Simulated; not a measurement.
# BeBH₃ (singlet): from Hartree-Fock to the top rungs at distance Be2–H5 = 2.953 Å, 6-31G, part 2 of 2

Gaussian basis; 6-31G, core rule «outside noble gas», up to 2 orbitals frozen. The steps go on from the part before.

**8. CCSDT(Q) on UHF**

in.yaml reads:

```yaml
crystal:
  periodic: [false, false, false]
  atoms:
    - {symbol: B, position_ang: [0.000000, 0.000000, 0.893401]}
    - {symbol: Be, position_ang: [0.000000, 0.000000, -0.979760]}
    - {symbol: H, position_ang: [0.000000, 1.003181, 1.555257]}
    - {symbol: H, position_ang: [0.000000, -1.003180, 1.555257]}
    - {symbol: H, position_ang: [0.000000, 0.000000, -3.932760]}
basis:
  gaussian: {orbitals: 6-31G}
magnetization: {spin_polarized: true, initial_magnetization: 0}
correlation: {method: ccsdt_q, electrons: outside_noble_gas}
```

Launch:

```bash
$ dft run in.yaml --threads 1 --pin off --events-out ev --progress --plain --max-ram 2393MiB
```

The log of the run:

```text
Functional definition: HF
  name "HF"
  cite "Fock, Z. Phys. 61, 126 (1930) doi:10.1007/BF01340294"
  parent pbe
  exchange = exact_x
  correlation = 0
546 factors; integrals over basis functions are off by at most 2.4e-7 eV
mean field evaluation 1: about -1108.0853 eV, gradient 1.2e1 eV
mean field evaluation 2: about -1108.0802 eV, gradient 1.2e1 eV
mean field evaluation 4: about -1110.8036 eV, gradient 1.5e0 eV
mean field evaluation 8: about -1110.8565 eV, gradient 4.1e-5 eV
mean field evaluation 16: about -1112.1567 eV, gradient 6.9e-5 eV
mean field evaluation 32: about -1110.8565 eV, gradient 3.1e-4 eV
mean field evaluation 64: about -1110.6658 eV, gradient 9.0e-2 eV
mean field evaluation 96: about -1111.3692 eV, gradient 2.4e0 eV
mean field evaluation 128: about -1111.7647 eV, gradient 3.6e0 eV
mean field evaluation 160: about -1110.3321 eV, gradient 1.5e0 eV
mean field evaluation 192: about -1110.3436 eV, gradient 5.0e-1 eV
mean field evaluation 224: about -1110.3997 eV, gradient 2.2e-1 eV
mean field evaluation 256: about -1110.6627 eV, gradient 1.5e-2 eV
mean field evaluation 288: about -1108.6139 eV, gradient 2.5e0 eV
mean field evaluation 320: about -1112.1597 eV, gradient 2.9e-2 eV
mean field evaluation 352: about -1108.0504 eV, gradient 5.4e0 eV
mean field evaluation 384: about -1108.5135 eV, gradient 1.5e0 eV
mean field evaluation 416: about -1112.1569 eV, gradient 7.2e-3 eV
mean field evaluation 448: about -1110.4154 eV, gradient 3.3e-1 eV
mean field evaluation 480: about -1110.4056 eV, gradient 2.3e-1 eV
mean field -1112.15686491 eV, -40.8710109385 hartree, gradient 1.4e-6 eV, S^2 0.864459; 14 other end points of the search recorded, 0 dependent functions left out
determinant -1112.15686491 eV, -40.8710109385 hartree, with singles and doubles -1114.48476822 eV, -40.9565598071 hartree
determinant -1110.66269296 eV, -40.8161011320 hartree, with singles and doubles -1113.29556519 eV, -40.9128574019 hartree
determinant -1109.58024041 eV, -40.7763217345 hartree, with singles and doubles -1111.81558355 eV, -40.8584690798 hartree
determinant -1108.82982889 eV, -40.7487446200 hartree, with singles and doubles -1111.31496519 eV, -40.8400716946 hartree
determinant -1110.85645124 eV, -40.8232216173 hartree, with singles and doubles -1114.66799111 eV, -40.9632931244 hartree
2 core orbitals not correlated: weight in the atoms' cores, before any rotation towards them, 1.000 or more for the frozen orbitals, at most 0.000 for the correlated occupied ones
reference -1112.15686491 eV, -40.8710109385 hartree; 4, 4 occupied and 18, 18 virtual orbitals, 546 factors
second order -1.68288881 eV of doubles, -0.00000000 eV of singles
cycle   1  -2.06862043 eV  change   -3.9e-1 eV  update   5.9e-2
cycle   2  -2.31065891 eV  change   -2.4e-1 eV  update   3.3e-2
cycle   3  -2.34899090 eV  change   -3.8e-2 eV  update   2.0e-2
cycle   4  -2.36572427 eV  change   -1.7e-2 eV  update   1.6e-2
cycle   5  -2.38113904 eV  change   -1.5e-2 eV  update   1.5e-2
cycle   6  -2.40527729 eV  change   -2.4e-2 eV  update   1.4e-2
cycle   7  -2.49714840 eV  change   -9.2e-2 eV  update   1.3e-2
cycle   8  -2.59522959 eV  change   -9.8e-2 eV  update   1.1e-2
cycle   9  -2.59603841 eV  change   -8.1e-4 eV  update   6.6e-3
cycle  10  -2.65353877 eV  change   -5.8e-2 eV  update   4.3e-3
cycle  11  -2.63673164 eV  change    1.7e-2 eV  update   2.8e-3
cycle  12  -2.64539218 eV  change   -8.7e-3 eV  update   1.6e-3
cycle  13  -2.64597442 eV  change   -5.8e-4 eV  update   6.7e-4
cycle  14  -2.64698053 eV  change   -1.0e-3 eV  update   4.2e-4
cycle  15  -2.64746050 eV  change   -4.8e-4 eV  update   2.2e-4
cycle  16  -2.64756606 eV  change   -1.1e-4 eV  update   1.1e-4
cycle  17  -2.64776177 eV  change   -2.0e-4 eV  update   6.6e-5
cycle  18  -2.64778265 eV  change   -2.1e-5 eV  update   3.7e-5
cycle  19  -2.64780765 eV  change   -2.5e-5 eV  update   2.0e-5
cycle  20  -2.64783314 eV  change   -2.5e-5 eV  update   8.7e-6
cycle  21  -2.64785276 eV  change   -2.0e-5 eV  update   4.4e-6
cycle  22  -2.64785735 eV  change   -4.6e-6 eV  update   1.6e-6
cycle  23  -2.64785866 eV  change   -1.3e-6 eV  update   8.7e-7
cycle  24  -2.64786053 eV  change   -1.9e-6 eV  update   5.0e-7
cycle  25  -2.64786105 eV  change   -5.1e-7 eV  update   2.1e-7
perturbative correction -0.00703226 eV, -0.0002584307 hartree
WARN: these amplitudes may be one of several solutions (largest doubles amplitude 0.60, level shift 0.00 eV)
Total energy: -1114.81175821 eV, -40.9685764679 hartree
```

Wall time 4 s (1 thread of AMD EPYC 9B14, shared host).

From the report: ⟨S²⟩ of the determinant 0.864 (pure singlet: 0.00); correlation -2.6549 eV; T1 0.103; largest double amplitude 0.60. The determinant of CCSDT(Q) (⟨S²⟩ 0.86) is far from a pure spin state, so its energy mixes those of several spin states; high orders of coupled cluster remove much of that, low ones don't. The report flags that the cluster equations may have other roots.

**9. CCSDTQ on RHF**

in.yaml: that of step 8 with these lines changed.

```diff
@@ -10,3 +10,3 @@
   gaussian: {orbitals: 6-31G}
-magnetization: {spin_polarized: true, initial_magnetization: 0}
-correlation: {method: ccsdt_q, electrons: outside_noble_gas}
+magnetization: {spin_polarized: false}
+correlation: {method: ccsdtq, electrons: outside_noble_gas}
```

Same command.

The log of the run:

```text
Functional definition: HF
  name "HF"
  cite "Fock, Z. Phys. 61, 126 (1930) doi:10.1007/BF01340294"
  parent pbe
  exchange = exact_x
  correlation = 0
546 factors; integrals over basis functions are off by at most 2.4e-7 eV
mean field evaluation 1: about -1108.0853 eV, gradient 1.7e1 eV
mean field evaluation 2: about -1108.0802 eV, gradient 1.7e1 eV
mean field evaluation 4: about -1110.8036 eV, gradient 2.1e0 eV
mean field evaluation 8: about -1110.8565 eV, gradient 4.6e-5 eV
mean field evaluation 16: about -1110.8663 eV, gradient 7.1e-2 eV
mean field evaluation 32: about -1110.8059 eV, gradient 3.3e0 eV
mean field evaluation 64: about -1086.5670 eV, gradient 1.8e0 eV
mean field -1110.85645124 eV, -40.8232216173 hartree, gradient 1.6e-6 eV, S^2 0.000000; 4 other end points of the search recorded, 0 dependent functions left out; unrestricted orbitals would lower it
determinant -1110.85645124 eV, -40.8232216173 hartree, with singles and doubles -1114.66760865 eV, -40.9632790689 hartree
determinant -1096.24669705 eV, -40.2863230539 hartree, with no singles and doubles
mean field evaluation 96: about -1108.0853 eV, gradient 1.2e1 eV
mean field evaluation 128: about -1112.1485 eV, gradient 3.2e-1 eV
unrestricted determinant -1112.15686491 eV, -40.8710109385 hartree, S^2 0.8645
2 core orbitals not correlated: weight in the atoms' cores, before any rotation towards them, 1.000 or more for the frozen orbitals, at most 0.000 for the correlated occupied ones
reference -1110.85645124 eV, -40.8232216173 hartree; 4, 4 occupied and 18, 18 virtual orbitals, 546 factors
second order -2.43652417 eV of doubles, -0.00000000 eV of singles
cycle   1  -3.10050115 eV  change   -6.7e-1 eV  update   1.3e-1
cycle   2  -3.84418045 eV  change   -7.4e-1 eV  update   8.6e-2
cycle   3  -3.96491353 eV  change   -1.2e-1 eV  update   3.3e-2
cycle   4  -3.92270146 eV  change    4.2e-2 eV  update   1.4e-2
cycle   5  -3.95500203 eV  change   -3.2e-2 eV  update   7.2e-3
cycle   6  -3.95894956 eV  change   -3.9e-3 eV  update   3.6e-3
cycle   7  -3.95183424 eV  change    7.1e-3 eV  update   2.2e-3
cycle   8  -3.95477908 eV  change   -2.9e-3 eV  update   1.2e-3
cycle   9  -3.95647964 eV  change   -1.7e-3 eV  update   4.7e-4
cycle  10  -3.95569475 eV  change    7.8e-4 eV  update   2.7e-4
cycle  11  -3.95584273 eV  change   -1.5e-4 eV  update   1.6e-4
cycle  12  -3.95583960 eV  change    3.1e-6 eV  update   8.5e-5
cycle  13  -3.95585391 eV  change   -1.4e-5 eV  update   5.2e-5
cycle  14  -3.95585478 eV  change   -8.7e-7 eV  update   4.1e-5
cycle  15  -3.95584770 eV  change    7.1e-6 eV  update   1.8e-5
cycle  16  -3.95584931 eV  change   -1.6e-6 eV  update   7.4e-6
cycle  17  -3.95584994 eV  change   -6.4e-7 eV  update   4.4e-6
cycle  18  -3.95585041 eV  change   -4.7e-7 eV  update   1.9e-6
cycle  19  -3.95585015 eV  change    2.6e-7 eV  update   8.0e-7
WARN: these amplitudes may be one of several solutions (largest doubles amplitude 0.46, level shift 0.02 eV)
Total energy: -1114.81230138 eV, -40.9685964289 hartree
```

It took 9 s on 1 thread of AMD EPYC 9B14, shared host.

From the report: correlation -3.9559 eV; T1 0.053; largest double amplitude 0.46. The report flags that the cluster equations may have other roots.

**10. CASSCF and MRCISD+Q, 2 electrons in 2 orbitals**

in.yaml: that of step 9 with these lines changed.

```diff
@@ -10,3 +10,2 @@
   gaussian: {orbitals: 6-31G}
-magnetization: {spin_polarized: false}
-correlation: {method: ccsdtq, electrons: outside_noble_gas}
+correlation: {method: fic_mrcisd_q, electrons: outside_noble_gas, active_space: {window: {electrons: 2, orbitals: 2}}}
```

The command is unchanged.

The log of the run:

```text
Functional definition: HF
  name "HF"
  cite "Fock, Z. Phys. 61, 126 (1930) doi:10.1007/BF01340294"
  parent pbe
  exchange = exact_x
  correlation = 0
347 factors; integrals over basis functions are off by at most 2.5e-4 eV
mean field evaluation 1: about -1108.0853 eV, gradient 1.7e1 eV
mean field evaluation 2: about -1108.0802 eV, gradient 1.7e1 eV
mean field evaluation 4: about -1110.8036 eV, gradient 2.1e0 eV
mean field evaluation 8: about -1110.8565 eV, gradient 4.6e-5 eV
mean field evaluation 16: about -1096.1901 eV, gradient 3.4e0 eV
mean field evaluation 32: about -1097.7227 eV, gradient 9.4e0 eV
mean field -1110.85646493 eV, -40.8232221207 hartree, gradient 1.6e-6 eV, S^2 0.000000; 4 other end points of the search recorded, 0 dependent functions left out; unrestricted orbitals would lower it
reference -1110.85646493 eV, -40.8232221207 hartree; 6, 6 occupied and 18, 18 virtual orbitals, 347 factors
state -1112.53090991 eV, -40.8847568387 hartree
contracted CI cycle   1: correlation 0.00000000 eV, 0.0000000000 hartree, residual 1.00e1 eV
contracted CI cycle   2: correlation -2.06797246 eV, -0.0759965861 hartree, residual 1.46e0 eV
contracted CI cycle   3: correlation -2.13385240 eV, -0.0784176294 hartree, residual 4.75e-1 eV
contracted CI cycle   4: correlation -2.14111860 eV, -0.0786846572 hartree, residual 1.97e-1 eV
contracted CI cycle   5: correlation -2.14235275 eV, -0.0787300116 hartree, residual 8.26e-2 eV
contracted CI cycle   6: correlation -2.14254257 eV, -0.0787369872 hartree, residual 3.03e-2 eV
contracted CI cycle   7: correlation -2.14256716 eV, -0.0787378910 hartree, residual 1.18e-2 eV
contracted CI cycle   8: correlation -2.14257116 eV, -0.0787380379 hartree, residual 4.36e-3 eV
contracted CI cycle   9: correlation -2.14257174 eV, -0.0787380593 hartree, residual 1.94e-3 eV
contracted CI cycle  10: correlation -2.14257185 eV, -0.0787380633 hartree, residual 9.43e-4 eV
state -1112.53090991 eV, -40.8847568387 hartree; corrected -1114.80271003 eV, -40.9682439532 hartree
Total energy: -1114.80271003 eV, -40.9682439532 hartree
```

It took 0.33 s on 1 thread of AMD EPYC 9B14, shared host.

From the report: 4 determinants; active occupations 1.63, 0.37.

**11. CASSCF and NEVPT2, 2 electrons in 2 orbitals**

in.yaml: that of step 10 with these lines changed.

```diff
@@ -10,2 +10,2 @@
   gaussian: {orbitals: 6-31G}
-correlation: {method: fic_mrcisd_q, electrons: outside_noble_gas, active_space: {window: {electrons: 2, orbitals: 2}}}
+correlation: {method: sc_nevpt2, electrons: outside_noble_gas, active_space: {window: {electrons: 2, orbitals: 2}}}
```

The command is unchanged.

The log of the run:

```text
Functional definition: HF
  name "HF"
  cite "Fock, Z. Phys. 61, 126 (1930) doi:10.1007/BF01340294"
  parent pbe
  exchange = exact_x
  correlation = 0
347 factors; integrals over basis functions are off by at most 2.5e-4 eV
mean field evaluation 1: about -1108.0853 eV, gradient 1.7e1 eV
mean field evaluation 2: about -1108.0802 eV, gradient 1.7e1 eV
mean field evaluation 4: about -1110.8036 eV, gradient 2.1e0 eV
mean field evaluation 8: about -1110.8565 eV, gradient 4.6e-5 eV
mean field evaluation 16: about -1096.1901 eV, gradient 3.4e0 eV
mean field evaluation 32: about -1097.7227 eV, gradient 9.4e0 eV
mean field -1110.85646493 eV, -40.8232221207 hartree, gradient 1.6e-6 eV, S^2 0.000000; 4 other end points of the search recorded, 0 dependent functions left out; unrestricted orbitals would lower it
reference -1110.85646493 eV, -40.8232221207 hartree; 6, 6 occupied and 18, 18 virtual orbitals, 347 factors
state -1112.53090991 eV, -40.8847568387 hartree
state -1112.53090991 eV, -40.8847568387 hartree; corrected -1114.18429946 eV, -40.9455177839 hartree
Total energy: -1114.18429946 eV, -40.9455177839 hartree
```

It took 0.24 s on 1 thread of AMD EPYC 9B14, shared host.

From the report: 4 determinants; active occupations 1.63, 0.37.

**12. Full CI**

in.yaml: that of step 11 with these lines changed.

```diff
@@ -10,2 +10,2 @@
   gaussian: {orbitals: 6-31G}
-correlation: {method: sc_nevpt2, electrons: outside_noble_gas, active_space: {window: {electrons: 2, orbitals: 2}}}
+correlation: {method: fci, electrons: outside_noble_gas}
```

Same command.

The log of the run:

```text
Functional definition: HF
  name "HF"
  cite "Fock, Z. Phys. 61, 126 (1930) doi:10.1007/BF01340294"
  parent pbe
  exchange = exact_x
  correlation = 0
546 factors; integrals over basis functions are off by at most 2.4e-7 eV
mean field evaluation 1: about -1108.0853 eV, gradient 1.7e1 eV
mean field evaluation 2: about -1108.0802 eV, gradient 1.7e1 eV
mean field evaluation 4: about -1110.8036 eV, gradient 2.1e0 eV
mean field evaluation 8: about -1110.8565 eV, gradient 4.6e-5 eV
mean field evaluation 16: about -1096.1901 eV, gradient 3.4e0 eV
mean field evaluation 32: about -1097.7225 eV, gradient 9.4e0 eV
mean field -1110.85645124 eV, -40.8232216173 hartree, gradient 1.6e-6 eV, S^2 0.000000; 4 other end points of the search recorded, 0 dependent functions left out; unrestricted orbitals would lower it
mean field evaluation 64: about -1112.1568 eV, gradient 6.2e-2 eV
unrestricted determinant -1112.15686491 eV, -40.8710109385 hartree, S^2 0.8645
2 core orbitals not correlated: weight in the atoms' cores, before any rotation towards them, 1.000 or more for the frozen orbitals, at most 0.000 for the correlated occupied ones
reference -1110.85645124 eV, -40.8232216173 hartree; 4, 4 occupied and 18, 18 virtual orbitals, 546 factors
state -1114.81258999 eV, -40.9686070352 hartree
Total energy: -1114.81258999 eV, -40.9686070352 hartree
```

It took 55 s on 1 thread of AMD EPYC 9B14, shared host; peak memory 1.2 GiB.

From the report: 13,481,481 determinants, symmetry A1.

**13. How many determinants matter**

Natural occupations of the FCI state about the gap (report; correlated orbitals 1 to 10): 1.971, 1.967, 1.939, 1.619, 0.371, 0.026, 0.026, 0.020, 0.017, 0.014. The count of effectively unpaired electrons, Σ n²(2 − n)², is 0.78; a single determinant of this spin has 0.

**14. All levels against the top one**

The yardstick is full CI for this spin, exact in this basis with these frozen cores. Rows without a time are mean-field rows or come out of runs for another level: lower rungs of the coupled-cluster runs, CASSCF and MRCISD of the multireference runs, or the Hartree-Fock search.

Differences are taken before rounding.

```
       method  energy from the lowest RHF (kJ/mol)  from FCI (kJ/mol)    time
          RHF                                  0.0             +381.7        
          UHF                               -125.5             +256.2        
         RMP2                               -235.1             +146.6        
         UMP2                               -287.8              +93.9        
         CISD                               -328.3              +53.4  0.39 s
        RCCSD                               -367.7              +14.0        
        UCCSD                               -367.8              +14.0        
     RCCSD(T)                               -378.6               +3.1  0.36 s
     UCCSD(T)                               -375.4               +6.3   1.1 s
      BCCD(T)                               -377.8               +3.9  0.42 s
       RCCSDT                               -381.1               +0.6        
       UCCSDT                               -380.9               +0.8        
    RCCSDT(Q)                               -381.6               +0.1   0.9 s
    UCCSDT(Q)                               -381.6               +0.1     4 s
      RCCSDTQ                               -381.7                0.0     9 s
  CASSCF pair                               -161.6             +220.1        
  NEVPT2 pair                               -321.1              +60.6  0.24 s
  MRCISD pair                               -368.3              +13.4        
MRCISD+Q pair                               -380.8               +1.0  0.33 s
          FCI                               -381.7                  0    55 s
```

Among the levels timed on like hardware and quicker than the yardstick, those that no quicker one beats, quickest first: NEVPT2 pair (0.24 s, +60.6 kJ/mol); MRCISD+Q pair (0.33 s, +1.0 kJ/mol); RCCSDT(Q) (0.9 s, +0.1 kJ/mol); RCCSDTQ (9 s, 0.0 kJ/mol). Runs this short are mostly start-up, so their order is noise.

The program flags RCCSD(T), BCCD(T), RCCSDT(Q), UCCSDT(Q), RCCSDTQ as in doubt (see the logs), so those rows may rest on another solution.

**15. What came out**

What follows sums up all 2 parts.

| quantity | value |
| --- | --- |
| FCI from the RHF energy | -3.9561 eV |
| RMP2 from FCI | +146.6 kJ/mol |
| UMP2 from FCI | +93.9 kJ/mol |
| RCCSD from FCI | +14.0 kJ/mol |
| RCCSD(T) from FCI | +3.1 kJ/mol |
| UCCSD(T) from FCI | +6.3 kJ/mol |
| RCCSDT(Q) from FCI | +0.1 kJ/mol |
| UCCSDT(Q) from FCI | +0.1 kJ/mol |
| NEVPT2 pair from FCI | +60.6 kJ/mol |
| MRCISD+Q pair from FCI | +1.0 kJ/mol |
| levels within 1 kcal/mol (43 meV) | RCCSD(T), BCCD(T), RCCSDT, UCCSDT, RCCSDT(Q), UCCSDT(Q), RCCSDTQ, MRCISD+Q pair |
| T1 diagnostic | 0.051 |
| effectively unpaired electrons | 0.78 |

In words: RCCSD(T) lands +3.1 kJ/mol from the yardstick (0.8 % of the correlation energy). CCSD(T) misses by +3.1 kJ/mol on the restricted determinant and by +6.3 kJ/mol on the unrestricted one; the two need not hold the same state or core. The occupations show static correlation (0.78 effectively unpaired electrons where one determinant has 0). Of the multireference levels listed MRCISD+Q pair comes nearest in total energy (+1.0 kJ/mol), which doesn't show that its space is the better one. These misses are within one basis, not against nature.
